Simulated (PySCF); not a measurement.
**From one method to the next for HgH**

What do other methods print for HgH?

Program: PySCF 2.14.0. Level of theory: method and basis as typed in the scripts. These are calculated values, not measurements.

### 1 Starting geometry

HgH: 2 atoms, charge 0, spin multiplicity 2.

Bond lengths: Hg1–H2 1.695 Å.

### 2 Base script

Contents of input.py:

```python
from pyscf import gto, scf, mp

mol = gto.M(
    atom='Hg 0 0 0; H 0 0 1.695',
    basis='crenbl',
    ecp={'Hg': 'crenbl'},
    charge=0,
    spin=1,
    verbose=4,
)
mf = scf.UHF(mol)
mf.kernel()
mp.MP2(mf).kernel()
mf.dip_moment()
print('orbital energies (hartree):', [e[max(0, n-3):n+3].round(4) for e, n in zip(mf.mo_energy, mol.nelec)])
```

The run is started by

```sh
OMP_NUM_THREADS=1 python input.py
```

Log:

```text
PySCF version 2.14.0

[INPUT] verbose = 4
[INPUT] num. atoms = 2
[INPUT] num. electrons = 21
[INPUT] charge = 0
[INPUT] spin (= nelec alpha-beta = 2S) = 1
[INPUT] symmetry False subgroup None
[INPUT] Mole.unit = angstrom
[INPUT] Symbol           X                Y                Z      unit          X                Y                Z       unit  Magmom
[INPUT]  1 Hg     0.000000000000   0.000000000000   0.000000000000 AA    0.000000000000   0.000000000000   0.000000000000 Bohr   0.0
[INPUT]  2 H      0.000000000000   0.000000000000   1.695000000000 AA    0.000000000000   0.000000000000   3.203085781138 Bohr   0.0

nuclear repulsion = 6.2439788899115
number of shells = 18
number of NR pGTOs = 44
number of NR cGTOs = 44
basis = crenbl
ecp = {'Hg': 'crenbl'}

******** <class 'pyscf.scf.uhf.UHF'> ********
method = UHF
initial guess = minao
damping factor = 0
level_shift factor = 0
DIIS = <class 'pyscf.scf.diis.CDIIS'>
diis_start_cycle = 1
diis_space = 8
diis_damp = 0
SCF conv_tol = 1e-09
SCF conv_tol_grad = None
SCF max_cycles = 50
direct_scf = True
direct_scf_tol = 1e-13
number electrons alpha = 11  beta = 10
Set gradient conv threshold to 3.16228e-05
init E= -116.39097947109
[... the frontier-level lines of each cycle are left out ...]

cycle= 1 E= -152.688920249852  delta_E= -36.3  |g|=  1.5  |ddm|= 55.7
cycle= 2 E= -152.967109874417  delta_E= -0.278  |g|= 0.954  |ddm|= 18.2
cycle= 3 E= -153.196912582598  delta_E= -0.23  |g|= 0.0874  |ddm|= 6.43
cycle= 4 E= -153.200655744361  delta_E= -0.00374  |g|= 0.016  |ddm|= 1.07
cycle= 5 E= -153.201443349832  delta_E= -0.000788  |g|= 0.00672  |ddm|= 0.409
cycle= 6 E= -153.201628509162  delta_E= -0.000185  |g|= 0.00323  |ddm|= 0.176
cycle= 7 E= -153.201674411536  delta_E= -4.59e-05  |g|= 0.00111  |ddm|= 0.0977
cycle= 8 E= -153.201678664477  delta_E= -4.25e-06  |g|= 0.000412  |ddm|= 0.0342
cycle= 9 E= -153.201679131564  delta_E= -4.67e-07  |g|= 7e-05  |ddm|= 0.0129
cycle= 10 E= -153.201679144368  delta_E= -1.28e-08  |g|= 1.93e-05  |ddm|= 0.00126
cycle= 11 E= -153.201679145105  delta_E= -7.37e-10  |g|= 3.44e-06  |ddm|= 0.000231
Extra cycle  E= -153.201679145123  delta_E= -1.81e-11  |g|= 1.75e-06  |ddm|= 3.7e-05
converged SCF energy = -153.201679145123  <S^2> = 0.78103863  2S+1 = 2.0308014

******** <class 'pyscf.mp.ump2.UMP2'> ********
nocc = (np.int64(11), np.int64(10)), nmo = (44, 44)
E(UMP2) = -153.406553625601  E_corr = -0.204874480477998
E(SCS-UMP2) = -153.393573995671  E_corr = -0.191894850547712
E_corr(same-spin) = -0.0622552223375603
E_corr(oppo-spin) = -0.142619258140438
Dipole moment(X, Y, Z, Debye):  0.00000,  0.00000, -0.47671
orbital energies (hartree): [array([-0.6333, -0.4676, -0.289 ,  0.1599,  0.1599,  0.1999]), array([-0.6291, -0.6291, -0.403 ,  0.0489,  0.1821,  0.1821])]
```

Run time: 0.88 s. Hardware: 1 thread of Arm Neoverse V2, shared host; peak memory 0.12 GiB.

It gives: E(SCF) = -153.201679 Eh, 11 cycles, E(MP2) − E(SCF) = -0.20487 Eh, ⟨S²⟩ = 0.781, μ = 0.48 D (of the SCF density).

The bond length is a typed value, not an optimised one.

### 3 RHF

Run 1 changes SCF type: UHF → RHF.

Contents of input.py:

```python
from pyscf import gto, scf, mp

mol = gto.M(
    atom='Hg 0 0 0; H 0 0 1.695',
    basis='crenbl',
    ecp={'Hg': 'crenbl'},
    charge=0,
    spin=1,
    verbose=4,
)
mf = scf.RHF(mol)
mf.kernel()
mp.MP2(mf).kernel()
mf.dip_moment()
print('orbital energies (hartree):', mf.mo_energy[..., max(0, mol.nelec[1]-3):mol.nelec[0]+3].round(4))
```

The run is started by

```sh
OMP_NUM_THREADS=1 python input.py
```

Log, shortened:

```text
[lines on the frontier levels of each cycle are left out]
[... 20 set-up lines left out, the same as in an earlier log ...]
******** <class 'pyscf.scf.rohf.ROHF'> ********
method = ROHF
[... 12 set-up lines left out, the same as in an earlier log ...]
num. doubly occ = 10  num. singly occ = 1
[... 1 set-up line left out, the same as in an earlier log ...]
init E= -116.39097947109
cycle= 1 E= -152.688920249853  delta_E= -36.3  |g|=  2.1  |ddm|= 55.7
cycle= 2 E= -152.928206488149  delta_E= -0.239  |g|= 1.39  |ddm|= 18.5
cycle= 3 E= -153.18977801261  delta_E= -0.262  |g|= 0.13  |ddm|= 6.77
cycle= 4 E= -153.193957979893  delta_E= -0.00418  |g|= 0.0169  |ddm|= 1.22
cycle= 5 E= -153.19506022175  delta_E= -0.0011  |g|= 0.00977  |ddm|= 0.486
cycle= 6 E= -153.195568815862  delta_E= -0.000509  |g|= 0.00186  |ddm|= 0.456
cycle= 7 E= -153.195572350599  delta_E= -3.53e-06  |g|= 0.000829  |ddm|= 0.0294
cycle= 8 E= -153.19557407836  delta_E= -1.73e-06  |g|= 0.000128  |ddm|= 0.0198
cycle= 9 E= -153.195574091899  delta_E= -1.35e-08  |g|= 2.42e-05  |ddm|= 0.00182
cycle= 10 E= -153.195574093242  delta_E= -1.34e-09  |g|= 5.38e-06  |ddm|= 0.000792
cycle= 11 E= -153.195574093284  delta_E= -4.16e-11  |g|= 1.13e-06  |ddm|= 5.98e-05
Extra cycle  E= -153.195574093284  delta_E= -6.54e-13  |g|= 4.75e-07  |ddm|= 3.99e-06
converged SCF energy = -153.195574093284

WARN: RMP2 method does not support ROHF method. ROHF object is converted to UHF object and UMP2 method is called.

******** <class 'pyscf.mp.ump2.UMP2'> ********
nocc = (np.int64(11), np.int64(10)), nmo = (44, 44)
E(UMP2) = -153.401925610499  E_corr = -0.206351517214508
E(SCS-UMP2) = -153.389255439271  E_corr = -0.193681345987075
E_corr(same-spin) = -0.0622390092350014
E_corr(oppo-spin) = -0.144112507979506
Dipole moment(X, Y, Z, Debye): -0.00000,  0.00000, -0.63831
orbital energies (hartree): [-0.6346 -0.6346 -0.4341 -0.1147  0.1711  0.1711  0.2179]
```

Wall time 0.82 s (1 thread of Arm Neoverse V2, shared host).

Outcome: E(SCF) = -153.195574 Eh (+0.1661 eV from the base), 11 cycles, E(MP2) − E(SCF) = -0.20635 Eh, μ = 0.64 D (of the SCF density).

On these ROHF orbitals the MP2 class gives a UMP2 expression without the singles term, not ROMP2.

### 4 Wb97x-v (UKS)

Run 2 changes functional: none (Hartree–Fock) → wb97x-v; SCF type: UHF → UKS; step after the SCF: mp2 → analyze.

input.py, as its differences from that of step 2:

```diff
@@ -1,2 +1,2 @@
-from pyscf import gto, scf, mp
+from pyscf import gto, dft
 
@@ -10,5 +10,5 @@
 )
-mf = scf.UHF(mol)
+mf = dft.UKS(mol, xc='wb97x-v')
 mf.kernel()
-mp.MP2(mf).kernel()
+mf.mulliken_pop()
 mf.dip_moment()
```

The run is started by

```sh
OMP_NUM_THREADS=1 python input.py
```

Log:

```text
[... 20 set-up lines left out, the same as in an earlier log ...]
******** <class 'pyscf.dft.uks.UKS'> ********
method = UKS
[... 13 set-up lines left out, the same as in an earlier log ...]
XC library pyscf.dft.libxc version 7.0.0
    S. Lehtola, C. Steigemann, M. J.T. Oliveira, and M. A.L. Marques.,  SoftwareX 7, 1–5 (2018)
XC functionals = wb97x-v
    N. Mardirossian and M. Head-Gordon.,  Phys. Chem. Chem. Phys. 16, 9904-9924 (2014)
radial grids:
    Treutler-Ahlrichs [JCP 102, 346 (1995); DOI:10.1063/1.469408] (M4) radial grids
[... 1 set-up line left out, the same as in an earlier log ...]
becke partition: Becke, JCP 88, 2547 (1988); DOI:10.1063/1.454033
pruning grids: <function nwchem_prune>
grids dens level: 3
symmetrized grids: False
atomic radii adjust function: <function treutler_atomic_radii_adjust>
** Following is NLC and NLC Grids **
NLC functional = wb97x-v
radial grids:
    Treutler-Ahlrichs [JCP 102, 346 (1995); DOI:10.1063/1.469408] (M4) radial grids
[... 1 set-up line left out, the same as in an earlier log ...]
becke partition: Becke, JCP 88, 2547 (1988); DOI:10.1063/1.454033
pruning grids: <function nwchem_prune>
grids dens level: 3
symmetrized grids: False
atomic radii adjust function: <function treutler_atomic_radii_adjust>
small_rho_cutoff = 0
[... 1 set-up line left out, the same as in an earlier log ...]
tot grids = 33552
tot grids = 33552
init E= -117.720432714603
[... the frontier-level lines of each cycle are left out ...]

cycle= 1 E= -153.344584612124  delta_E= -35.6  |g|= 1.68  |ddm|= 49.3
cycle= 2 E= -153.220152565187  delta_E= 0.124  |g|= 1.78  |ddm|= 24.3
cycle= 3 E= -154.086399170684  delta_E= -0.866  |g|= 0.0825  |ddm|= 10.2
cycle= 4 E= -154.090204353634  delta_E= -0.00381  |g|= 0.0134  |ddm|= 1.19
cycle= 5 E= -154.09060365197  delta_E= -0.000399  |g|= 0.00549  |ddm|= 0.236
cycle= 6 E= -154.090734553147  delta_E= -0.000131  |g|= 0.00206  |ddm|=  0.2
cycle= 7 E= -154.090753489726  delta_E= -1.89e-05  |g|= 0.000631  |ddm|= 0.0701
cycle= 8 E= -154.090754625807  delta_E= -1.14e-06  |g|= 0.000152  |ddm|= 0.0172
cycle= 9 E= -154.090754682652  delta_E= -5.68e-08  |g|= 3.65e-05  |ddm|= 0.0035
cycle= 10 E= -154.090754685766  delta_E= -3.11e-09  |g|= 7.52e-06  |ddm|= 0.000312
cycle= 11 E= -154.090754685911  delta_E= -1.46e-10  |g|= 1.54e-06  |ddm|= 0.000109
Extra cycle  E= -154.090754685916  delta_E= -5e-12  |g|= 7.42e-07  |ddm|= 2.39e-05
converged SCF energy = -154.090754685916  <S^2> = 0.75978751  2S+1 = 2.0097637
 ** Mulliken pop       alpha | beta **
pop of  0 Hg 5s       -3.00742 | -2.93580
pop of  0 Hg 6s        3.71053 | 3.62728
pop of  0 Hg 7s        0.30978 | 0.32332
pop of  0 Hg 8s        0.53012 | 0.41052
pop of  0 Hg 9s        0.44218 | 0.21865
pop of  0 Hg 5px      -0.32606 | -0.32570
pop of  0 Hg 5py      -0.32606 | -0.32570
pop of  0 Hg 5pz      -0.34085 | -0.32941
pop of  0 Hg 6px       0.57917 | 0.57820
pop of  0 Hg 6py       0.57917 | 0.57820
pop of  0 Hg 6pz       0.60379 | 0.58442
pop of  0 Hg 7px       0.60923 | 0.61031
pop of  0 Hg 7py       0.60923 | 0.61031
pop of  0 Hg 7pz       0.61413 | 0.61217
pop of  0 Hg 8px       0.13466 | 0.13434
pop of  0 Hg 8py       0.13466 | 0.13434
pop of  0 Hg 8pz       0.13986 | 0.13590
pop of  0 Hg 9px       0.00302 | 0.00311
pop of  0 Hg 9py       0.00302 | 0.00311
pop of  0 Hg 9pz       0.20806 | 0.04790
pop of  0 Hg 5dxy      0.43037 | 0.43123
pop of  0 Hg 5dyz      0.42672 | 0.43083
pop of  0 Hg 5dz^2     0.42015 | 0.40099
pop of  0 Hg 5dxz      0.42672 | 0.43083
pop of  0 Hg 5dx2-y2    0.43037 | 0.43123
pop of  0 Hg 6dxy      0.43185 | 0.43233
pop of  0 Hg 6dyz      0.42833 | 0.42917
pop of  0 Hg 6dz^2     0.42399 | 0.41125
pop of  0 Hg 6dxz      0.42833 | 0.42917
pop of  0 Hg 6dx2-y2    0.43185 | 0.43233
pop of  0 Hg 7dxy      0.12956 | 0.12810
pop of  0 Hg 7dyz      0.13552 | 0.13101
pop of  0 Hg 7dz^2     0.13358 | 0.13540
pop of  0 Hg 7dxz      0.13552 | 0.13101
pop of  0 Hg 7dx2-y2    0.12956 | 0.12810
pop of  0 Hg 8dxy      0.00822 | 0.00833
pop of  0 Hg 8dyz      0.00942 | 0.00872
pop of  0 Hg 8dz^2    -0.01260 | 0.00439
pop of  0 Hg 8dxz      0.00942 | 0.00872
pop of  0 Hg 8dx2-y2    0.00822 | 0.00833
pop of  1 H 1s        0.00382 | 0.00175
pop of  1 H 2s        0.07261 | 0.03277
pop of  1 H 3s        0.32879 | 0.15780
pop of  1 H 4s        0.41949 | 0.16069
In total            11.00000 | 10.00000
 ** Mulliken atomic charges   ( Nelec_alpha | Nelec_beta ) **
charge of  0Hg =      0.17772  (    10.17529      9.64700 )
charge of  1H =     -0.17772  (     0.82471      0.35300 )
Dipole moment(X, Y, Z, Debye):  0.00000, -0.00000, -0.36391
orbital energies (hartree): [array([-0.5517, -0.4458, -0.277 ,  0.1182,  0.1182,  0.1834]), array([-0.5498, -0.5498, -0.415 , -0.0139,  0.1277,  0.1277])]
```

It took 39 s on 1 thread of Arm Neoverse V2, shared host; peak memory 0.22 GiB.

Outcome: E(SCF) = -154.090755 Eh, 11 cycles, ⟨S²⟩ = 0.760, μ = 0.36 D.

### 5 Gradient

Run 3 changes step after the SCF: mp2 → gradient.

input.py, as its differences from that of step 2:

```diff
@@ -1,2 +1,2 @@
-from pyscf import gto, scf, mp
+from pyscf import gto, scf
 
@@ -12,3 +12,3 @@
 mf.kernel()
-mp.MP2(mf).kernel()
+mf.nuc_grad_method().kernel()
 mf.dip_moment()
```

The run is started by

```sh
OMP_NUM_THREADS=1 python input.py
```

Log:

```text
[... 36 set-up lines left out, the same as in an earlier log ...]
init E= -116.39097947109
[... the frontier-level lines of each cycle are left out ...]

cycle= 1 E= -152.688920249852  delta_E= -36.3  |g|=  1.5  |ddm|= 55.7
cycle= 2 E= -152.967109874417  delta_E= -0.278  |g|= 0.954  |ddm|= 18.2
cycle= 3 E= -153.196912582598  delta_E= -0.23  |g|= 0.0874  |ddm|= 6.43
cycle= 4 E= -153.200655744361  delta_E= -0.00374  |g|= 0.016  |ddm|= 1.07
cycle= 5 E= -153.201443349832  delta_E= -0.000788  |g|= 0.00672  |ddm|= 0.409
cycle= 6 E= -153.201628509162  delta_E= -0.000185  |g|= 0.00323  |ddm|= 0.176
cycle= 7 E= -153.201674411536  delta_E= -4.59e-05  |g|= 0.00111  |ddm|= 0.0977
cycle= 8 E= -153.201678664477  delta_E= -4.25e-06  |g|= 0.000412  |ddm|= 0.0342
cycle= 9 E= -153.201679131564  delta_E= -4.67e-07  |g|= 7e-05  |ddm|= 0.0129
cycle= 10 E= -153.201679144368  delta_E= -1.28e-08  |g|= 1.93e-05  |ddm|= 0.00126
cycle= 11 E= -153.201679145105  delta_E= -7.37e-10  |g|= 3.44e-06  |ddm|= 0.000231
Extra cycle  E= -153.201679145123  delta_E= -1.81e-11  |g|= 1.75e-06  |ddm|= 3.7e-05
converged SCF energy = -153.201679145123  <S^2> = 0.78103863  2S+1 = 2.0308014

******** <class 'pyscf.grad.uhf.Gradients'> for <class 'pyscf.scf.uhf.UHF'> ********
unit = Eh/Bohr
--------------- UHF gradients ---------------
         x                y                z
0 Hg    -0.0000000000     0.0000000000     0.0171483351
1 H     0.0000000000    -0.0000000000    -0.0171483351
----------------------------------------------
Dipole moment(X, Y, Z, Debye):  0.00000,  0.00000, -0.47671
orbital energies (hartree): [array([-0.6333, -0.4676, -0.289 ,  0.1599,  0.1599,  0.1999]), array([-0.6291, -0.6291, -0.403 ,  0.0489,  0.1821,  0.1821])]
```

Wall time 1.1 s (1 thread of Arm Neoverse V2, shared host).

Result: E(SCF) = -153.201679 Eh (no change), 11 cycles, ⟨S²⟩ = 0.781, μ = 0.48 D, gradient on the second atom -0.0171 Eh/bohr.

### 6 Lc_wpbe (UKS)

Run 4 changes functional: none (Hartree–Fock) → lc_wpbe; SCF type: UHF → UKS; step after the SCF: mp2 → analyze.

input.py, as its differences from that of step 2:

```diff
@@ -1,2 +1,2 @@
-from pyscf import gto, scf, mp
+from pyscf import gto, dft
 
@@ -10,5 +10,5 @@
 )
-mf = scf.UHF(mol)
+mf = dft.UKS(mol, xc='lc_wpbe')
 mf.kernel()
-mp.MP2(mf).kernel()
+mf.mulliken_pop()
 mf.dip_moment()
```

The run is started by

```sh
OMP_NUM_THREADS=1 python input.py
```

Log:

```text
[... 37 set-up lines left out, the same as in an earlier log ...]
XC functionals = lc_wpbe
    O. A. Vydrov and G. E. Scuseria.,  J. Chem. Phys. 125, 234109 (2006)
[... 11 set-up lines left out, the same as in an earlier log ...]
init E= -117.782885173092
[... the frontier-level lines of each cycle are left out ...]

cycle= 1 E= -153.378427009758  delta_E= -35.6  |g|= 1.72  |ddm|=   48
cycle= 2 E= -153.290829724867  delta_E= 0.0876  |g|=  1.8  |ddm|= 25.4
cycle= 3 E= -154.150022911947  delta_E= -0.859  |g|= 0.0779  |ddm|= 10.3
cycle= 4 E= -154.154003630365  delta_E= -0.00398  |g|= 0.016  |ddm|= 1.22
cycle= 5 E= -154.154596884722  delta_E= -0.000593  |g|= 0.00702  |ddm|= 0.286
cycle= 6 E= -154.154814406107  delta_E= -0.000218  |g|= 0.00266  |ddm|= 0.258
cycle= 7 E= -154.154846601769  delta_E= -3.22e-05  |g|= 0.000779  |ddm|= 0.0961
cycle= 8 E= -154.154848479087  delta_E= -1.88e-06  |g|= 0.000203  |ddm|= 0.0238
cycle= 9 E= -154.154848589013  delta_E= -1.1e-07  |g|= 5.34e-05  |ddm|= 0.00575
cycle= 10 E= -154.154848595474  delta_E= -6.46e-09  |g|= 1.35e-05  |ddm|= 0.000503
cycle= 11 E= -154.154848595902  delta_E= -4.28e-10  |g|= 2.09e-06  |ddm|= 0.000157
Extra cycle  E= -154.154848595911  delta_E= -8.47e-12  |g|= 9.66e-07  |ddm|= 2.96e-05
converged SCF energy = -154.154848595911  <S^2> = 0.76531581  2S+1 = 2.0152576
 ** Mulliken pop       alpha | beta **
pop of  0 Hg 5s       -3.01555 | -2.94475
pop of  0 Hg 6s        3.72128 | 3.63909
pop of  0 Hg 7s        0.30656 | 0.32008
pop of  0 Hg 8s        0.53557 | 0.41698
pop of  0 Hg 9s        0.42498 | 0.20516
pop of  0 Hg 5px      -0.32523 | -0.32496
pop of  0 Hg 5py      -0.32523 | -0.32496
pop of  0 Hg 5pz      -0.34073 | -0.32919
pop of  0 Hg 6px       0.57771 | 0.57689
pop of  0 Hg 6py       0.57771 | 0.57689
pop of  0 Hg 6pz       0.60340 | 0.58387
pop of  0 Hg 7px       0.60857 | 0.60974
pop of  0 Hg 7py       0.60857 | 0.60974
pop of  0 Hg 7pz       0.61451 | 0.61235
pop of  0 Hg 8px       0.13508 | 0.13470
pop of  0 Hg 8py       0.13508 | 0.13470
pop of  0 Hg 8pz       0.13914 | 0.13556
pop of  0 Hg 9px       0.00394 | 0.00412
pop of  0 Hg 9py       0.00394 | 0.00412
pop of  0 Hg 9pz       0.22398 | 0.06246
pop of  0 Hg 5dxy      0.43003 | 0.43154
pop of  0 Hg 5dyz      0.42562 | 0.43117
pop of  0 Hg 5dz^2     0.41819 | 0.40108
pop of  0 Hg 5dxz      0.42562 | 0.43117
pop of  0 Hg 5dx2-y2    0.43003 | 0.43154
pop of  0 Hg 6dxy      0.43137 | 0.43303
pop of  0 Hg 6dyz      0.42670 | 0.42968
pop of  0 Hg 6dz^2     0.42181 | 0.41146
pop of  0 Hg 6dxz      0.42670 | 0.42968
pop of  0 Hg 6dx2-y2    0.43137 | 0.43303
pop of  0 Hg 7dxy      0.13054 | 0.12752
pop of  0 Hg 7dyz      0.13800 | 0.13034
pop of  0 Hg 7dz^2     0.13646 | 0.13493
pop of  0 Hg 7dxz      0.13800 | 0.13034
pop of  0 Hg 7dx2-y2    0.13054 | 0.12752
pop of  0 Hg 8dxy      0.00806 | 0.00791
pop of  0 Hg 8dyz      0.00961 | 0.00832
pop of  0 Hg 8dz^2    -0.01104 | 0.00432
pop of  0 Hg 8dxz      0.00961 | 0.00832
pop of  0 Hg 8dx2-y2    0.00806 | 0.00791
pop of  1 H 1s        0.00373 | 0.00180
pop of  1 H 2s        0.06992 | 0.03333
pop of  1 H 3s        0.32776 | 0.15987
pop of  1 H 4s        0.42004 | 0.15159
In total            11.00000 | 10.00000
 ** Mulliken atomic charges   ( Nelec_alpha | Nelec_beta ) **
charge of  0Hg =      0.16804  (    10.17856      9.65341 )
charge of  1H =     -0.16804  (     0.82144      0.34659 )
Dipole moment(X, Y, Z, Debye): -0.00000,  0.00000, -0.35053
orbital energies (hartree): [array([-0.5616, -0.4591, -0.2934,  0.12  ,  0.12  ,  0.1842]), array([-0.5594, -0.5594, -0.4249,  0.001 ,  0.1364,  0.1364])]
```

Run time: 2.3 s. Hardware: 1 thread of Arm Neoverse V2, shared host.

Outcome: E(SCF) = -154.154849 Eh, 11 cycles, ⟨S²⟩ = 0.765, μ = 0.35 D.

### 7 Side by side

```tsv
run	E(SCF) (hartree)	from base (eV)	cycles	gap, α spin (eV)	SCF dipole (D)	after the SCF
base	-153.201679	0	11	12.22	0.48	MP2 correlation -5.575 eV
RHF	-153.195574	+0.1661	11	n/a	0.64	MP2 correlation -5.615 eV
wb97x-v (UKS)	-154.090755	not comparable	11	10.75	0.36	n/a
gradient	-153.201679	0.0000	11	12.22	0.48	n/a
lc_wpbe (UKS)	-154.154849	not comparable	11	11.25	0.35	n/a
```

Wall time on 1 thread of Arm Neoverse V2, shared host, start-up included: base 0.88 s; RHF 0.82 s; wb97x-v (UKS) 39 s; gradient 1.1 s; lc_wpbe (UKS) 2.3 s.

What this shows: Total energies of different functionals can't be compared with each other; differences within one functional can. The dearest run is “wb97x-v (UKS)”, at 39 s against 0.88 s.
